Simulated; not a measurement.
**GaH7O3Si2: one molecule under many settings**

How do the results and run time of GaH7O3Si2 respond when the settings are drawn wide?

Computed with an electronic-structure code, Gaussian basis. Level: the settings change from run to run.

## 1. The molecule

The geometry comes from an earlier relaxation with PBE0-D4 in a triple-zeta def2 set; it is a stationary point, not always the lowest conformer.

SMILES `[OH][Ga]([O][SiH3])[O][SiH3]`, 13 atoms, charge 0, spin multiplicity 1.

Atoms are counted from 1 here; the program's logs count them from 0.

Bond lengths: O1–Ga2 1.763 Å, O1–H7 0.960 Å, Ga2–O3 1.759 Å, Ga2–O5 1.769 Å, O3–Si4 1.635 Å, Si4–H8 1.490 Å, Si4–H9 1.485 Å, Si4–H10 1.487 Å, O5–Si6 1.636 Å, Si6–H11 1.485 Å, Si6–H12 1.487 Å, Si6–H13 1.490 Å. Angles: Ga2–O1–H7 112.6°, O1–Ga2–O3 118.8°, O1–Ga2–O5 119.9°, O3–Ga2–O5 121.2°, Ga2–O3–Si4 139.1°, O3–Si4–H8 110.9°, O3–Si4–H9 108.6°, O3–Si4–H10 110.5°, H8–Si4–H9 109.0°, H8–Si4–H10 108.4°, H9–Si4–H10 109.3°, Ga2–O5–Si6 138.6°, O5–Si6–H11 108.6°, O5–Si6–H12 110.6°, O5–Si6–H13 110.9°, H11–Si6–H12 109.2°, H11–Si6–H13 109.0°, H12–Si6–H13 108.5°.

## 2. B2PLYP/def2-mTZVPP

This run has atoms shaken by 0.15 Å, density fitting with cc-pVTZ-jkfit.

Contents of in.yaml:

```yaml
crystal:
  periodic: [false, false, false]
  atoms:
    - {symbol: O, position_ang: [1.065542, 2.141840, -1.902485]}
    - {symbol: Ga, position_ang: [0.531805, 0.929842, -1.086070]}
    - {symbol: O, position_ang: [1.557278, 0.290414, 0.180673]}
    - {symbol: Si, position_ang: [1.500725, -1.035693, 1.490824]}
    - {symbol: O, position_ang: [-0.955957, 0.236445, -0.906623]}
    - {symbol: Si, position_ang: [-2.217503, -0.132027, 0.005184]}
    - {symbol: H, position_ang: [0.697355, 2.223182, -2.666859]}
    - {symbol: H, position_ang: [0.869465, -1.779206, 0.969711]}
    - {symbol: H, position_ang: [3.110350, -1.210933, 1.659405]}
    - {symbol: H, position_ang: [0.996109, -0.252259, 2.352150]}
    - {symbol: H, position_ang: [-3.377925, 0.122402, -0.415003]}
    - {symbol: H, position_ang: [-2.267537, -1.471139, -0.655304]}
    - {symbol: H, position_ang: [-1.807757, -0.217137, 1.338493]}
basis:
  gaussian: {orbitals: def2-mTZVPP, fitting: {mean_field: cc-pVTZ-jkfit}}
hamiltonian: {xc: {name: B2PLYP}}
```

Started as:

```bash
$ dft run in.yaml --threads 4 --pin off --events-out ev --progress --plain --max-ram 11315MiB
```

Log:

```text
Functional definition: B2PLYP
  name "B2PLYP"
  cite "Grimme, J. Chem. Phys. 124, 034108 (2006) doi:10.1063/1.2148954"
  cite "Becke, Phys. Rev. A 38, 3098 (1988) doi:10.1103/PhysRevA.38.3098"
  cite "Lee, Yang & Parr, Phys. Rev. B 37, 785 (1988) doi:10.1103/PhysRevB.37.785"
  parameter a = 0.53
  parameter c = 0.27
  exchange = (1 - a)*b88_x + a*exact_x
  correlation = (1 - c)*lyp_c + c*(mp2_os + mp2_ss)
896 factors; integrals over basis functions are off by at most 2.3e-1 eV
mean field evaluation 1: about -74344.8565 eV, gradient 8.8e1 eV
mean field evaluation 2: about -74344.8561 eV, gradient 8.8e1 eV
mean field evaluation 4: about -74356.7505 eV, gradient 1.3e1 eV
mean field evaluation 8: about -74357.0559 eV, gradient 8.6e-2 eV
mean field evaluation 16: about -74357.0559 eV, gradient 2.4e-5 eV
mean field -74357.05585299 eV, -2732.5714015745 hartree, gradient 1.2e-6 eV, S^2 0.000000; 0 other end points of the search recorded, 0 dependent functions left out
22 core orbitals not correlated: weight in the atoms' cores, before any rotation towards them, 1.000 or more for the frozen orbitals, at most 0.000 for the correlated occupied ones
reference -74357.05605708 eV, -2732.5714090751 hartree; 23, 23 occupied and 152, 152 virtual orbitals, 896 factors
second order -34.60409351 eV of doubles, -0.00000000 eV of singles
Total energy: -74366.39916233 eV, -2732.9147618599 hartree
```

It took 4.5 s on 4 threads of Arm Neoverse V1, shared host; peak memory 0.46 GiB.

## 3. r2SCANh/x2c-TZVPPall

Contents of in.yaml:

```yaml
crystal:
  periodic: [false, false, false]
  atoms:
    - {symbol: O, position_ang: [1.266773, 2.088548, -2.213752]}
    - {symbol: Ga, position_ang: [0.613349, 0.969579, -1.018325]}
    - {symbol: O, position_ang: [1.698473, 0.283858, 0.183973]}
    - {symbol: Si, position_ang: [1.663958, -0.809848, 1.398570]}
    - {symbol: O, position_ang: [-1.106930, 0.556567, -1.043280]}
    - {symbol: Si, position_ang: [-2.173848, -0.311777, -0.158159]}
    - {symbol: H, position_ang: [0.596810, 2.411232, -2.821416]}
    - {symbol: H, position_ang: [0.719866, -1.920177, 1.087308]}
    - {symbol: H, position_ang: [3.028089, -1.369088, 1.572436]}
    - {symbol: H, position_ang: [1.230658, -0.166510, 2.667484]}
    - {symbol: H, position_ang: [-3.529449, 0.262501, -0.353769]}
    - {symbol: H, position_ang: [-2.177901, -1.734438, -0.591710]}
    - {symbol: H, position_ang: [-1.829829, -0.260469, 1.290630]}
basis:
  gaussian: {orbitals: x2c-TZVPPall}
hamiltonian: {xc: {name: r2SCANh}}
```

The command is unchanged.

Log:

```text
Functional definition: r2SCANh
  name "r2SCANh"
  cite "Bursch, Neugebauer, Ehlert & Grimme, J. Chem. Phys. 156, 134105 (2022) doi:10.1063/5.0086040"
  cite "Furness, Kaplan, Ning, Perdew & Sun, J. Phys. Chem. Lett. 11, 8208 (2020) doi:10.1021/acs.jpclett.0c02405"
  cite "Furness, Kaplan, Ning, Perdew & Sun, J. Phys. Chem. Lett. 11, 9248 (2020) doi:10.1021/acs.jpclett.0c03077"
  parent r2scan
  parameter a = 0.1
  parameter k0 = 0.174
  parameter k1 = 0.065
  parameter a1 = 4.9479
  exchange = (1 - a)*r2scan_x(k0 = k0, k1 = k1, a1 = a1) + a*exact_x
  correlation = r2scan_c
1861 factors; their error is unknown
mean field evaluation 1: about -74929.4849 eV, gradient 1.0e2 eV
mean field evaluation 2: about -74881.9766 eV, gradient 1.9e2 eV
mean field evaluation 4: about -74944.8129 eV, gradient 7.8e0 eV
mean field evaluation 8: about -74944.9139 eV, gradient 1.7e-1 eV
mean field evaluation 16: about -74944.9809 eV, gradient 5.9e-4 eV
mean field -74944.98089121 eV, -2754.1772482193 hartree, gradient 3.0e-5 eV, S^2 0.000000; 0 other end points of the search recorded, 0 dependent functions left out
reference -74944.98090641 eV, -2754.1772487779 hartree; 45, 45 occupied and 278, 278 virtual orbitals, 1861 factors
Total energy: -74944.98090641 eV, -2754.1772487779 hartree
Relativity: scalar
```

Wall time 11 s (4 threads of Arm Neoverse V1, shared host); peak memory 0.98 GiB.

## 4. revPBE0/aug-cc-pVTZ

This run has D3(BJ) dispersion.

in.yaml, as its differences from that of step 3:

```diff
@@ -17,3 +17,3 @@
 basis:
-  gaussian: {orbitals: x2c-TZVPPall}
-hamiltonian: {xc: {name: r2SCANh}}
+  gaussian: {orbitals: aug-cc-pVTZ}
+hamiltonian: {xc: {name: revPBE0}, dispersion: d3bj}
```

Same command.

Log:

```text
Functional definition: revPBE0
  name "revPBE0"
  cite "Zhang & Yang, Phys. Rev. Lett. 80, 890 (1998) doi:10.1103/PhysRevLett.80.890"
  cite "Adamo & Barone, J. Chem. Phys. 110, 6158 (1999) doi:10.1063/1.478522"
  cite "Perdew, Burke & Ernzerhof, Phys. Rev. Lett. 77, 3865 (1996) doi:10.1103/PhysRevLett.77.3865"
  parameter a = 0.25
  parameter kappa = 1.245
  parameter beta = 0.06672455060314922
  exchange = (1 - a)*pbe_x(kappa = kappa, mu = beta*pi^2/3) + a*exact_x
  correlation = pbe_c(beta = beta)
2292 factors; their error is unknown
mean field evaluation 1: about -74371.2094 eV, gradient 9.9e1 eV
mean field evaluation 2: about -74333.9088 eV, gradient 1.7e2 eV
mean field evaluation 4: about -74386.4577 eV, gradient 4.9e0 eV
mean field evaluation 8: about -74386.4986 eV, gradient 1.4e-1 eV
mean field evaluation 16: about -74386.8204 eV, gradient 2.1e-4 eV
mean field -74386.82041579 eV, -2733.6652290823 hartree, gradient 2.4e-5 eV, S^2 0.000000; 0 other end points of the search recorded, 0 dependent functions left out
reference -74386.82048889 eV, -2733.6652317689 hartree; 45, 45 occupied and 413, 413 virtual orbitals, 2292 factors
Total energy: -74387.41170568 eV, -2733.6869585852 hartree
```

It took 15 s on 4 threads of Arm Neoverse V1, shared host; peak memory 2 GiB.

## 5. wB97M-V/6-31G

Set apart from the defaults: high accuracy.

in.yaml, as its differences from that of step 4:

```diff
@@ -17,3 +17,5 @@
 basis:
-  gaussian: {orbitals: aug-cc-pVTZ}
-hamiltonian: {xc: {name: revPBE0}, dispersion: d3bj}
+  gaussian: {orbitals: 6-31G}
+hamiltonian: {xc: {name: wB97M-V}}
+accuracy: high
+output: {forces: true}
```

Launched as before.

Log:

```text
Functional definition: wB97M-V
  name "wB97M-V"
  cite "Mardirossian & Head-Gordon, J. Chem. Phys. 144, 214110 (2016) doi:10.1063/1.4952647"
  cite "Becke, J. Chem. Phys. 107, 8554 (1997) doi:10.1063/1.475007"
  cite "Vydrov & Van Voorhis, J. Chem. Phys. 133, 244103 (2010) doi:10.1063/1.3521275"
  # Of w^i u^j: cxij and so on, Table III.
  parameter omega = 0.3/bohr
  parameter cx = 0.15
  parameter cx01 = 1.007
  parameter cx10 = 0.259
  parameter css00 = 0.443
  parameter css04 = -1.437
  parameter css10 = -4.535
  parameter css20 = -3.390
  parameter css43 = 4.278
  parameter cos00 = 1.000
  parameter cos10 = 1.358
  parameter cos20 = 2.924
  parameter cos21 = -8.812
  parameter cos60 = -1.390
  parameter cos61 = 9.142
  parameter b = 6.0
  parameter c = 0.01
  gx(w, u) = 1 - cx + cx01*u + cx10*w
  gss(w, u) = css00 + css04*u^4 + css10*w + css20*w^2 + css43*w^4*u^3
  gos(w, u) = cos00 + cos10*w + (cos20 + cos21*u)*w^2 + (cos60 + cos61*u)*w^6
  exchange = spin_sum(e_x_unif_sr(omega)*gx(b97_w, b97_u_x)) + cx*exact_x_sr(omega) + exact_x_lr(omega)
  correlation = spin_sum(e_c_pw_mod_same_spin*gss(b97_w, b97_u_same))
      + integral(e_c_pw_mod_opposite_spin*gos(b97_w_opposite, b97_u_opposite)) + vv10(b, c)
2206 factors; integrals over basis functions are off by at most 5.1e-9 eV
499 factors; integrals over basis functions are off by at most 2.2e-9 eV
mean field evaluation 1: about -74361.2150 eV, gradient 7.7e1 eV
mean field evaluation 2: about -74357.0104 eV, gradient 9.5e1 eV
mean field evaluation 4: about -74371.9539 eV, gradient 2.5e0 eV
mean field evaluation 8: about -74372.1033 eV, gradient 2.2e-1 eV
mean field evaluation 16: about -74372.1034 eV, gradient 7.7e-5 eV
mean field -74372.10341654 eV, -2733.1243893357 hartree, gradient 5.2e-8 eV, S^2 0.000000; 0 other end points of the search recorded, 0 dependent functions left out
the calculation of the forces begins
reference -74372.10342369 eV, -2733.1243895985 hartree; 45, 45 occupied and 51, 51 virtual orbitals, 2206 factors
Total energy: -74372.10342369 eV, -2733.1243895985 hartree
Atom 0 at     1.266773     2.088548    -2.213752 Å, force     0.084252    -0.195339     0.271716 eV/Å
Atom 1 at     0.613349     0.969579    -1.018325 Å, force     0.373814     0.016076     0.105973 eV/Å
Atom 2 at     1.698473     0.283858     0.183973 Å, force    -0.569002     1.622476    -2.046240 eV/Å
Atom 3 at     1.663958    -0.809848     1.398570 Å, force     0.412564    -1.521159     1.909233 eV/Å
Atom 4 at    -1.106930     0.556567    -1.043280 Å, force     2.133823     1.298070    -1.105761 eV/Å
Atom 5 at    -2.173848    -0.311777    -0.158159 Å, force    -1.914773    -1.218380     1.034264 eV/Å
Atom 6 at     0.596810     2.411232    -2.821416 Å, force    -0.233511     0.488412    -0.687823 eV/Å
Atom 7 at     0.719866    -1.920177     1.087308 Å, force    -0.183663    -0.204424    -0.036785 eV/Å
Atom 8 at     3.028089    -1.369088     1.572436 Å, force     0.130639    -0.130430     0.068200 eV/Å
Atom 9 at     1.230658    -0.166510     2.667484 Å, force    -0.093538     0.048116     0.209166 eV/Å
Atom 10 at    -3.529449     0.262501    -0.353769 Å, force    -0.189640     0.031021     0.037973 eV/Å
Atom 11 at    -2.177901    -1.734438    -0.591710 Å, force    -0.009603    -0.225610    -0.015579 eV/Å
Atom 12 at    -1.829829    -0.260469     1.290630 Å, force     0.058637    -0.008828     0.255664 eV/Å
Dipole moment:    -0.448657    -0.191282     0.098270 e Å
```

Wall time 65 s (4 threads of Arm Neoverse V1, shared host); peak memory 0.97 GiB.

Largest force 2.731 eV/Å, dipole 2.39 D.

## 6. PBEsol/STO-3G

in.yaml, as its differences from that of step 5:

```diff
@@ -17,5 +17,3 @@
 basis:
-  gaussian: {orbitals: 6-31G}
-hamiltonian: {xc: {name: wB97M-V}}
-accuracy: high
-output: {forces: true}
+  gaussian: {orbitals: STO-3G}
+hamiltonian: {xc: {name: PBEsol}}
```

Launched as before.

Log:

```text
Functional definition: PBEsol
  name "PBEsol"
  cite "Perdew et al., Phys. Rev. Lett. 100, 136406 (2008) doi:10.1103/PhysRevLett.100.136406"
  cite "Perdew, Burke & Ernzerhof, Phys. Rev. Lett. 77, 3865 (1996) doi:10.1103/PhysRevLett.77.3865"
  parent pbesol
  exchange = pbesol_x
  correlation = pbesol_c
694 factors; integrals over basis functions are off by at most 8.2e-5 eV
mean field evaluation 1: about -72238.9635 eV, gradient 3.1e2 eV
mean field evaluation 2: about -73032.9062 eV, gradient 1.5e2 eV
mean field evaluation 4: about -73377.4065 eV, gradient 5.8e1 eV
mean field evaluation 8: about -73391.1336 eV, gradient 1.7e1 eV
mean field evaluation 16: about -73392.4695 eV, gradient 4.6e-2 eV
mean field evaluation 32: about -73391.9500 eV, gradient 1.1e1 eV
mean field -73392.46947794 eV, -2697.1235061118 hartree, gradient 5.0e-5 eV, S^2 0.000000; 2 other end points of the search recorded, 0 dependent functions left out
reference -73392.46950610 eV, -2697.1235071466 hartree; 45, 45 occupied and 13, 13 virtual orbitals, 694 factors
Total energy: -73392.46950610 eV, -2697.1235071466 hartree
```

It took 1.1 s on 4 threads of Arm Neoverse V1, shared host.

(Part 1 of 2 ends here.)
